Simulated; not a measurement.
# Sr3Mo: one candidate of a structure search, part 2 of 3

Aim: relax a trial structure of Sr3Mo and see where it ends.

DFT PBE, scalar-relativistic, plane waves, PAW.

### 4 Spin check on a coarse mesh

The input, input.yaml:

```yaml
crystal:
  lattice:
    - [6.5856478728, 0.0, 0.0]
    - [0.0, 6.5856478728, 0.0]
    - [0.0, 0.0, 6.5856478728]
  atoms:
    - { symbol: Sr, position: [0.0, 0.25, 0.5] }
    - { symbol: Sr, position: [0.0, 0.75, 0.5] }
    - { symbol: Sr, position: [0.25, 0.5, 0.0] }
    - { symbol: Sr, position: [0.75, 0.5, 0.0] }
    - { symbol: Sr, position: [0.5, 0.0, 0.25] }
    - { symbol: Sr, position: [0.5, 0.0, 0.75] }
    - { symbol: Mo, position: [0.5, 0.5, 0.5], spin: 1.0 }
    - { symbol: Mo, position: [0.0, 0.0, 0.0], spin: 1.0 }
basis:
  ecutwfc: 420
kpoints:
  mp_grid: { grid: [4, 4, 4] }
hamiltonian:
  xc: pbe
scf:
  occupations: { method: gaussian, width: 0.1 }
  lower_state_search: "off"
output:
  forces: true
  stress: true
  eigenvalues: true
  populations: true
magnetization:
  spin_polarized: true
```

Run with:

```console
> dft run input.yaml --threads 1 --pin off --max-ram 2048MiB --backend cpu --events-out ev --progress --plain --runs-dir out
```

Log (excerpt; [...] marks lines left out):

```text
[...]
SCF converged after 16 iterations
Magnetization: 7.2897 μB (47.6449 up, 40.3551 down)
Absolute magnetization: 9.3961 μB (∫|ρ↑−ρ↓|, with the PAW one-centre terms)
Spin contamination: 1.0096 ħ² per cell (⟨S²⟩ above its minimum at these occupations)
[...]
Free energy (F): -31169.891936 eV
[...]
E sigma→0 (E₀):  -31169.874694 eV
Entropy (-TS):   -0.034485 eV (-4.311 meV/atom)
Fermi energy:    8.428470 eV
[...]
  P = ⅓ Tr σ = 2.6859 GPa (26.859 kbar)
--- Band table (eV; the first three rows and the last of 20) ---
[...]
--- Löwdin populations: 8 sites ---
  site symbol       q [e]    m [muB]
     0     Sr      9.1616    -0.0281
     1     Sr      9.1616    -0.0281
     2     Sr      9.1616    -0.0281
     3     Sr      9.1616    -0.0281
     4     Sr      9.1616    -0.0281
     5     Sr      9.1616    -0.0281
     6     Mo     15.0251     3.8716
     7     Mo     15.0251     3.8716
  spilling = 0.033866 (of n_electrons = 88.000000)
```

It took 31 s on 1 thread of Arm Neoverse V2, shared host; peak memory 0.64 GiB.

Per atom:

| atom | moment in the atom's sphere (μB) | Löwdin electrons |
| --- | --- | --- |
| Sr1 | -0.03 | 9.16 |
| Sr2 | -0.03 | 9.16 |
| Sr3 | -0.03 | 9.16 |
| Sr4 | -0.03 | 9.16 |
| Sr5 | -0.03 | 9.16 |
| Sr6 | -0.03 | 9.16 |
| Mo7 | 3.46 | 15.03 |
| Mo8 | 3.46 | 15.03 |

The Löwdin counts miss 2.98 of the 88 electrons, which the atomic orbitals do not span, so they are no charges.

The same cell is solved with trial moments on Mo. The largest site moment that stays is 3.46 μB and the cell's total 7.29 μB. The workflow keeps spin only above 0.25 μB on a site, so spin is kept from here on.

### 5 Relaxation on the finer mesh

The end of the coarse run is made exact in the group found at a tolerance of 0.06 Å and reduced to its primitive cell.

The input, input.yaml:

```yaml
crystal:
  lattice:
    - [6.5856478728, 0.0, 0.0]
    - [0.0, 6.5856478728, 0.0]
    - [0.0, 0.0, 6.5856478728]
  atoms:
    - { symbol: Sr, position: [0.0, 0.25, 0.5] }
    - { symbol: Sr, position: [0.0, 0.75, 0.5] }
    - { symbol: Sr, position: [0.25, 0.5, 0.0] }
    - { symbol: Sr, position: [0.75, 0.5, 0.0] }
    - { symbol: Sr, position: [0.5, 0.0, 0.25] }
    - { symbol: Sr, position: [0.5, 0.0, 0.75] }
    - { symbol: Mo, position: [0.5, 0.5, 0.5], spin: 3.8 }
    - { symbol: Mo, position: [0.0, 0.0, 0.0], spin: 3.8 }
basis:
  ecutwfc: 420
kpoints:
  mp_grid: { grid: [6, 6, 6] }
hamiltonian:
  xc: pbe
scf:
  occupations: { method: gaussian, width: 0.1 }
output:
  forces: true
  stress: true
  eigenvalues: true
  populations: true
  write_density: true
  write_potential: true
  elf: true
  volumetric_format: npy
magnetization:
  spin_polarized: true
relax:
  adjacent_minimum: "off"
  f_tol: 0.01
  max_steps: 80
  cell: { stress_tol: 0.05 }
```

Run with:

```console
> dft run input.yaml --threads 1 --pin off --max-ram 2048MiB --backend cpu --events-out ev --progress --plain --runs-dir out
```

Log:

```text
Warning: RAYON_NUM_THREADS=1 ignored (pool sized by the plan → 1); use --threads N
[... 9 set-up lines as earlier in the session ...]
Crystal: 8 atoms, lattice volume = 285.625 Å³
Basis set: ecut = 420 eV, 5575 PW (Γ), exchange–correlation on 90×90×90 points (8 copies of the dense FFT grid, shifted against one another)
Bands: 58, of which v1, the nominal top of the filled ones, is band 44 counted from 1 (43 counted from 0)
[... 1 set-up line as earlier in the session ...]
Space group: Pm-3n (ITA 223), of the structure as read, at distance tolerance 6.6e-5 Å
Magnetic group: BNS 223.104 (UNI 1606), of the structure as read, at distance tolerance 6.6e-5 Å
k-points: 20 of 216
[... 5 set-up lines as earlier in the session ...]
Initial density: superposition of atomic densities (chi_scale 0.1, normalization cell, long waves kept (reshape's long-wave potential 0.00 eV rms))
Starting moments: Σ|m| = 7.6 μB on 2 of 8 sites
[... 2 set-up lines as earlier in the session ...]
SCF iter   1: F=—  HF=-31164.598863 eV  |F-HF|=—  |Δ(HF+E_count)|=         —  Δρ=6.61e-2 (↑6.61e-2 ↓2.27e-2)  dr2=6.54e1  dr2_m=1.35e0  M=7.555 μB ∫|m|=7.882 μB  β_m=0.30  ethr=3.10e-3  ⟨swp⟩=12.2  Hψ=12473  notcnv=0
Mixer restart at iter 1: flushing history
preconditioner: auto → Kerker (q_TF=auto, 2.242 Å⁻¹)  [metal: Δε(μ)=0.019 eV  Ē_g=2.492 eV  σ=0.100 eV  W_gap=0.11  n_scr=56 (ndim 8)  ℏωp=10.8 eV  f_vac=0.000  D(μ)=7.85/eV (n_scr^D=56)]
spin=Collinear: Kerker preconditioning applied to the charge; magnetization (m = ρ↑ − ρ↓) channel mixes plain (no charge-response kernel on spin).
SCF iter   2: F=—  HF=-31171.002525 eV  |F-HF|=—  |Δ(HF+E_count)|=    6.40e0  Δρ=2.38e-2 (↑2.38e-2 ↓1.74e-2)  dr2=1.44e1  dr2_m=6.41e-2  M=7.625 μB ∫|m|=8.492 μB  β_m=0.42  ethr=3.10e-3  ⟨swp⟩=4.4  Hψ=6001  notcnv=0  defer=155
SCF iter   3: F=—  HF=-31168.957245 eV  |F-HF|=—  |Δ(HF+E_count)|=    2.05e0  Δρ=7.42e-3 (↑7.42e-3 ↓5.88e-3)  dr2=2.87e-1  dr2_m=4.82e-2  M=7.648 μB ∫|m|=8.860 μB  β_m=0.66  ethr=3.10e-3  ⟨swp⟩=5.5  Hψ=6997  notcnv=0  defer=150
SCF iter   4: F=—  HF=-31169.696641 eV  |F-HF|=—  |Δ(HF+E_count)|=         —  Δρ=4.81e-3 (↑4.81e-3 ↓1.50e-3)  dr2=1.35e-1  dr2_m=2.26e-2  M=7.649 μB ∫|m|=9.065 μB  β_m=0.66  ethr=3.27e-4  ⟨swp⟩=3.4  Hψ=5069  notcnv=0  defer=149
Mixer restart at iter 4: flushing history
SCF iter   5: F=—  HF=-31169.863203 eV  |F-HF|=—  |Δ(HF+E_count)|=   1.67e-1  Δρ=1.91e-3 (↑1.91e-3 ↓6.34e-4)  dr2=3.24e-2  dr2_m=2.88e-3  M=7.465 μB ∫|m|=9.102 μB  β_m=0.83  ethr=1.54e-4  ⟨swp⟩=2.9  Hψ=3369  notcnv=0  defer=149
SCF iter   6: F=—  HF=-31169.878034 eV  |F-HF|=—  |Δ(HF+E_count)|=   1.48e-2  Δρ=4.83e-4 (↑4.00e-4 ↓4.83e-4)  dr2=1.00e-3  dr2_m=3.38e-4  M=7.320 μB ∫|m|=9.229 μB  β_m=0.91  ethr=3.68e-5  ⟨swp⟩=2.7  Hψ=3304  notcnv=0  defer=149
SCF iter   7: F=—  HF=-31169.882456 eV  |F-HF|=—  |Δ(HF+E_count)|=   4.42e-3  Δρ=3.25e-4 (↑3.25e-4 ↓3.12e-4)  dr2=4.56e-5  dr2_m=2.52e-4  M=7.318 μB ∫|m|=9.304 μB  β_m=0.95  ethr=1.14e-6  ⟨swp⟩=2.8  Hψ=4430  notcnv=0  defer=149
SCF iter   8: F=—  HF=-31169.883007 eV  |F-HF|=—  |Δ(HF+E_count)|=   5.51e-4  Δρ=2.43e-4 (↑1.22e-4 ↓2.43e-4)  dr2=1.88e-4  dr2_m=8.32e-5  M=7.310 μB ∫|m|=9.340 μB  β_m=0.98  ethr=5.18e-8  ⟨swp⟩=3.6  Hψ=4799  notcnv=0  defer=149
SCF iter   9: F=—  HF=-31169.883147 eV  |F-HF|=—  |Δ(HF+E_count)|=   1.39e-4  Δρ=7.05e-5 (↑7.05e-5 ↓2.65e-5)  dr2=1.68e-5  dr2_m=4.78e-6  M=7.312 μB ∫|m|=9.369 μB  β_m=0.91  ethr=5.18e-8  ⟨swp⟩=3.0  Hψ=4343  notcnv=0  defer=149
SCF iter  10: F=—  HF=-31169.883148 eV  |F-HF|=—  |Δ(HF+E_count)|=   1.56e-6  Δρ=1.48e-5 (↑1.48e-5 ↓1.18e-5)  dr2=4.06e-7  dr2_m=3.77e-7  M=7.312 μB ∫|m|=9.375 μB  β_m=0.96  ethr=1.91e-8  ⟨swp⟩=2.5  Hψ=3540  notcnv=0  defer=149
SCF iter  11: F=—  HF=-31169.883148 eV  |F-HF|=—  |Δ(HF+E_count)|=   1.61e-7  Δρ=2.79e-6 (↑2.79e-6 ↓1.99e-6)  dr2=1.83e-8  dr2_m=1.09e-8  M=7.312 μB ∫|m|=9.377 μB  β_m=0.98  ethr=4.62e-10  ⟨swp⟩=3.4  Hψ=4638  notcnv=0  defer=149
iter 12 did not close the SCF: its close was put off until two iterations running show no level that it waits for move by more than its bar (scf_convergence_deferred on its scf_iter line)
SCF iter  12: F=-31169.883148 eV  HF=-31169.883148 eV  |F-HF|=5.43e-9  |Δ(HF+E_count)|=   5.71e-9  Δρ=6.46e-7 (↑3.24e-7 ↓6.46e-7)  dr2=6.70e-9  dr2_m=1.75e-10  M=7.312 μB ∫|m|=9.378 μB  β_m=0.99  ethr=2.08e-11  ⟨swp⟩=18.4  Hψ=19968  notcnv=0
iter 13 did not close the SCF: its close was put off until two iterations running show no level that it waits for move by more than its bar (scf_convergence_deferred on its scf_iter line)
SCF iter  13: F=-31169.883148 eV  HF=-31169.883148 eV  |F-HF|=1.82e-11  |Δ(HF+E_count)|=  1.38e-10  Δρ=6.26e-8 (↑4.71e-8 ↓6.26e-8)  dr2=2.69e-11  dr2_m=4.38e-12  M=7.312 μB ∫|m|=9.378 μB  β_m=0.99  ethr=7.61e-12  ⟨swp⟩=6.0  Hψ=11929  notcnv=0
SCF iter  14: F=-31169.883148 eV  HF=-31169.883148 eV  |F-HF|=1.46e-11  |Δ(HF+E_count)|=  5.46e-11  Δρ=2.67e-8 (↑1.85e-8 ↓2.67e-8)  dr2=1.03e-11  dr2_m=4.48e-13  M=7.312 μB ∫|m|=9.378 μB  ethr=1.00e-12  ⟨swp⟩=5.8  Hψ=10205  notcnv=0
SCF 1 converged in 14 iterations: F = -31169.883148 eV  dr2 = 1.03e-11
relax step   1: F+E_penalty+E_count = -31169.88314824 eV  Δ(F+E_penalty+E_count) = +0.000e0 eV  max|allowed force component| = 2.732e-17 eV/Å  Δτ_max = 0.0000 Å  P = +2.664 GPa  Ω = 285.625 Å³  (14 SCF iters, accepted)
[... 22 lines left out ...]
relax step   2: F+E_penalty+E_count = -31170.13354249 eV  Δ(F+E_penalty+E_count) = -2.504e-1 eV  max|allowed force component| = 5.696e-17 eV/Å  Δτ_max = 0.0000 Å  P = +0.910 GPa  Ω = 308.631 Å³  energy of the carried Pulay correction = -1.139e-3 eV  (11 SCF iters, dr2 threshold 8.00e-7 eV, accepted)
[... 13 lines left out ...]
relax step   3: F+E_penalty+E_count = -31170.17375000 eV  Δ(F+E_penalty+E_count) = -4.021e-2 eV  max|allowed force component| = 7.593e-17 eV/Å  Δτ_max = 0.0000 Å  P = +0.086 GPa  Ω = 322.091 Å³  energy of the carried Pulay correction = -1.765e-3 eV  (7 SCF iters, dr2 threshold 8.00e-7 eV, accepted)
[... 13 lines left out ...]
relax step   4: F+E_penalty+E_count = -31170.17409188 eV  Δ(F+E_penalty+E_count) = -3.419e-4 eV  max|allowed force component| = 7.806e-17 eV/Å  Δτ_max = 0.0000 Å  P = +0.004 GPa  Ω = 323.555 Å³  energy of the carried Pulay correction = -1.831e-3 eV  (8 SCF iters, dr2 threshold 1.83e-8 eV, accepted)
[... 15 lines left out ...]
relax step   5: F+E_penalty+E_count = -31170.17610927 eV  Δ(F+E_penalty+E_count) = -2.017e-3 eV  max|allowed force component| = 1.035e-16 eV/Å  Δτ_max = 0.0000 Å  P = +0.006 GPa  Ω = 323.555 Å³  stress off target by 6.27e-3 GPa  SCF on the basis re-selected at this cell (its energy is not comparable with the rows above)  (8 SCF iters)
basis re-selected at this cell: Δ(F+E_penalty+E_count) = -2.017e-3 eV, ΔP = +0.002 GPa vs the last step (what re-selecting the basis moved, of the pressure what is left beyond the Pulay correction that the steps carried, after the strain that the cell walked since its last selection, with what the two solves' SCF thresholds leave and, on support functions, any second-order correction that the steps lacked; it is no measure of the basis error at this ecutwfc). The dense FFT grid was sized anew with the basis: this SCF ran on 48×48×48 points, the steps before it on 45×45×45, so part of this shift can come from that change (see relax.cell in the input reference). This SCF's stress stands 6.27e-3 GPa from its target on what of the cell is left free (relax.cell.stress_tol is 5.00e-2 GPa) and its largest allowed force component is 1.04e-16 eV/Å (relax.f_tol is 1.00e-2 eV/Å): within both
SCF converged after 8 iterations
Magnetization: 7.7091 μB (47.8546 up, 40.1454 down)
Absolute magnetization: 10.0477 μB (∫|ρ↑−ρ↓|, with the PAW one-centre terms)
Spin contamination: 1.1339 ħ² per cell (⟨S²⟩ above its minimum at these occupations)
Per-site moments (μB) at R_I (Å): [(-0.04402066436378538, 1.4159353091246545), (-0.044020664363785426, 1.4159353091246545), (-0.044020664363785975, 1.415935309124655), (-0.0440206643637855, 1.415935309124655), (-0.04402066436378551, 1.4159353091246545), (-0.04402066436378536, 1.4159353091246545), (3.7816397583092556, 1.5830638014724527), (3.7816397583092587, 1.583063801472453)]
Free energy (F): -31170.176109 eV
Harris-Foulkes:  -31170.176109 eV  (|F-HF|=2.18e-11)
Internal energy: -31170.148592 eV  (E = F + TS)
E sigma→0 (E₀):  -31170.162351 eV
Entropy (-TS):   -0.027517 eV (-3.440 meV/atom)
Fermi energy:    7.214808 eV
--- Per-component energies (eV) ---
  E_band       = -1148.915955
  E_kinetic    = 2332.855376
  E_local      = -7200.198468  (includes V_loc(G=0)·N_el)
  E_nonlocal   = 1511.731980
  E_hartree    = 2077.040739
  E_xc         = -1392.813522
  E_vxc        = -1411.249297  (∫ρ·V_xc dr)
  E_paw        = -22574.119961  (= ΣΔE_a)
  E_vpaw       = -536.137316  (= ΣTr[D̂ρ^β])
  E_aug_tail   = 0.000076  (compensation charges beyond the density's cutoff)
  E_ewald      = -5924.644812
  E_smearing   = -0.027517  (= −TS)
  E_closure    = -0.000000  (closes the sum)
  Σ components = -31170.176109   (vs F -31170.176109, Δ=0.00e0)
--- Forces (eV/Å), atoms counted from 1 ---
  atom   1  Sr    -0.00000000    -0.00000000    -0.00000000
  atom   2  Sr     0.00000000    -0.00000000     0.00000000
  atom   3  Sr     0.00000000     0.00000000     0.00000000
  atom   4  Sr     0.00000000    -0.00000000    -0.00000000
  atom   5  Sr    -0.00000000    -0.00000000    -0.00000000
  atom   6  Sr     0.00000000     0.00000000     0.00000000
  atom   7  Mo     0.00000000     0.00000000     0.00000000
  atom   8  Mo     0.00000000     0.00000000     0.00000000
  max |Σ_I F_I| component: 4.34e-17 eV/Å
--- Stress (GPa, compression-positive) ---
        0.006271       0.000000       0.000000
        0.000000       0.006271       0.000000
        0.000000       0.000000       0.006271
  P = ⅓ Tr σ = 0.0063 GPa (0.063 kbar)
--- Band table (eV; the first three rows and the last of 40) ---
  k-point 0 ↑: bands = ["-54.6268", "-54.6268", "-28.9261", "-28.9087", "-28.9087", "-28.8451", "-28.8451", "-28.8451", "-28.7971", "-28.7971", "-28.7971", "-28.7952", "-28.7952", "-28.7952", "-11.4246", "-11.4246", "-11.3623", "-10.9630", "-10.9630", "-10.9630", "-10.8127", "-10.8127", "-10.8127", "-10.8090", "-10.8090", "-10.8090", "-10.7675", "-10.7675", "-10.7675", "-10.6506", "-10.6506", "-10.6506", "2.9238", "4.8646", "5.1562", "5.1562", "5.5960", "5.5960", "5.5960", "5.6533", "5.6533", "5.8837", "5.8837", "5.8837", "6.6390", "6.6390", "6.6390", "7.3601", "7.3601", "7.3601", "7.6737", "7.6737", "7.6825", "7.6825", "7.6825", "8.0038", "8.6848", "9.3851"]
[... 3 lines left out ...]
--- Relaxed structure (4 steps of the walk, 4 accepted, 1 SCFs on fresh bases) ---
  F+E_penalty+E_count = -31170.17610927 eV   max|allowed force component| = 1.035e-16 eV/Å   (the final SCF, on the basis selected at the relaxed cell)
  cell:  # Å, volume = 323.5552 Å³
    - [6.8651408927255995, 1.147533258530728e-33, -1.9259299443872355e-33]
    - [-1.4203733339855863e-33, 6.865140892725599, 2.5679065925163143e-34]
    - [-2.182720603638867e-33, 2.5679065925163143e-34, 6.865140892725599]
  atoms:
    - { symbol: Sr, position: [2.516232654690417e-34, 0.24999999999999997, 0.49999999999999994] }
    - { symbol: Sr, position: [2.1750485659188352e-34, 0.7499999999999999, 0.49999999999999994] }
    - { symbol: Sr, position: [0.25, 0.49999999999999994, -2.1780948524257224e-35] }
    - { symbol: Sr, position: [0.75, 0.49999999999999994, 3.670775240801399e-35] }
    - { symbol: Sr, position: [0.5, 1.804924755331803e-35, 0.24999999999999997] }
    - { symbol: Sr, position: [0.5, -6.115420162579919e-35, 0.7499999999999999] }
    - { symbol: Mo, position: [0.5, 0.49999999999999994, 0.49999999999999994] }
    - { symbol: Mo, position: [-5.787944363089336e-35, 1.987701945745153e-35, 1.84300333666792e-35] }
--- Löwdin populations: 8 sites ---
  site symbol       q [e]    m [muB]
     0     Sr      9.2257    -0.0525
     1     Sr      9.2257    -0.0525
     2     Sr      9.2257    -0.0525
     3     Sr      9.2257    -0.0525
     4     Sr      9.2257    -0.0525
     5     Sr      9.2257    -0.0525
     6     Mo     14.8798     4.1557
     7     Mo     14.8798     4.1557
  spilling = 0.032799 (of n_electrons = 88.000000)
```

Run time: 4.5 min. Hardware: 1 thread of Arm Neoverse V2, shared host; peak memory 0.85 GiB.

The steps of the relaxation:

| step | E - E(step 1) (eV/cell) | largest force component (eV/Å) | pressure (GPa) | volume (Å³) |
| --- | --- | --- | --- | --- |
| 1 | 0.0000 | 0.0000 | 2.66 | 285.62 |
| 2 | -0.2504 | 0.0000 | 0.91 | 308.63 |
| 3 | -0.2906 | 0.0000 | 0.09 | 322.09 |
| 4 | -0.2909 | 0.0000 | 0.00 | 323.56 |
| 5 | -0.2930 | 0.0000 | 0.01 | 323.56 |

Step 1 is the start. Step 5 repeats the geometry before it on a plane-wave basis chosen anew for that cell, so its energy need not be comparable with the rows above.

|  | before | after | change |
| --- | --- | --- | --- |
| a (Å) | 6.586 | 6.865 | +4.2 % |
| b (Å) | 6.586 | 6.865 | +4.2 % |
| c (Å) | 6.586 | 6.865 | +4.2 % |
| volume (Å³/atom) | 35.70 | 40.44 | +13.3 % |
| shortest distance (Å) | 3.293 | 3.433 | +4.2 % |
| space group (0.01 Å) | Pm-3n | Pm-3n | same |

Forces and stress were held to the start's 48 operations: a distortion of lower symmetry was not tested.

Per atom:

| atom | moment in the atom's sphere (μB) | Löwdin electrons |
| --- | --- | --- |
| Sr1 | -0.04 | 9.23 |
| Sr2 | -0.04 | 9.23 |
| Sr3 | -0.04 | 9.23 |
| Sr4 | -0.04 | 9.23 |
| Sr5 | -0.04 | 9.23 |
| Sr6 | -0.04 | 9.23 |
| Mo7 | 3.78 | 14.88 |
| Mo8 | 3.78 | 14.88 |

The Löwdin counts miss 2.89 of the 88 electrons, which the atomic orbitals do not span, so they are no charges.

Density in a lattice plane of the grid's cell (edges 6.87 and 6.87 Å, at 0.000 of the third edge), which holds Sr and Mo.

Ten even steps from ' ' (0.05 e/Å³) to '@' (6.37 e/Å³):
```
@@%%==..                                  ..==%%
==--..                                      ..--
                    ..::::::..                  
                  ..--==--==--..                
                  ..----::----..                
                  ..--==--==--..                
                    ..::::::..                  
                                                
                                                
                                                
                                                
                                                
                    ..::::::..                  
                  ..--==--==--..                
                  ..----::----..                
                  ..--==--==--..                
                    ..::::::..                  
==--..                                      ..--
@@%%==..                                  ..==%%
@@@@**::                                  ::**@@
```
Columns run along the first of these edges and rows up along the second, over one cell in 24 and 20 even steps from the bottom left corner. Atoms in the plane (fractional): Sr at (0.50, 0.25), Sr at (0.50, 0.75), Mo at (1.00, 0.00).

ELF in the same plane.

Ten even steps from ' ' (0.02) to '@' (0.85):
```
##%%%%++::--====::..    ..    ..::====--::++%%%%
####++--::--==::....==**##**==....::==--::--++##
----------==::....++@@@@@@@@@@++....::==--------
::----==++==..  --@@@@##++##@@@@--  ..==++==----
====++++++==..  ==@@@@--  --@@@@==  ..==++++++==
++++++****==..  --@@@@##++##@@@@--  ..==****++++
----==++++++::  ..**@@@@@@@@@@**..  ::++++++==--
....::--++++==::....==**##**==....::==++++--::..
    ..::==****++::..  ......  ..::++****==::..  
    ..::==**##**==::          ::==**##**==::..  
    ..::==****++::..  ......  ..::++****==::..  
....::--++++==::....==**##**==....::==++++--::..
----==++++++::  ..**@@@@@@@@@@**..  ::++++++==--
++++++****==..  --@@@@##++##@@@@--  ..==****++++
====++++++==..  ==@@@@--  --@@@@==  ..==++++++==
::----==++==..  --@@@@##++##@@@@--  ..==++==----
----------==::....++@@@@@@@@@@++....::==--------
####++--::--==::....==**##**==....::==--::--++##
##%%%%++::--====::..    ..    ..::====--::++%%%%
::**%%**----==++==::..      ..::==++==----**%%**
```
Columns run along the first of these edges and rows up along the second, over one cell in 24 and 20 even steps from the bottom left corner. Atoms in the plane (fractional): Sr at (0.50, 0.25), Sr at (0.50, 0.75), Mo at (1.00, 0.00).

Both are smooth fields of the valence electrons: close to the nuclei they are not physical.

Spin density (up less down) in a lattice plane of the grid's cell (edges 6.87 and 6.87 Å, at 0.000 of the third edge), which holds Sr and Mo.

Ten even steps from '0' (-0.03 e/Å³) to '9' (0.81 e/Å³):
```
998421000000000000012489
874210000000000000001247
322100000000000000000122
111000000000000000000011
000000000000000000000000
000000000000000000000000
000000000000000000000000
000000000000000000000000
000000000000000000000000
000000000000000000000000
000000000000000000000000
000000000000000000000000
000000000000000000000000
000000000000000000000000
000000000000000000000000
111000000000000000000011
322100000000000000000122
874210000000000000001247
998421000000000000012489
999521000000000000012599
```
Columns run along the first of these edges and rows up along the second, over one cell in 24 and 20 even steps from the bottom left corner. Atoms in the plane (fractional): Sr at (0.50, 0.25), Sr at (0.50, 0.75), Mo at (1.00, 0.00).

Maxima of ELF outside the ion cores: 0.62 between the atoms, 2.3 Å from Sr.

(Part 2 of 3 ends here.)
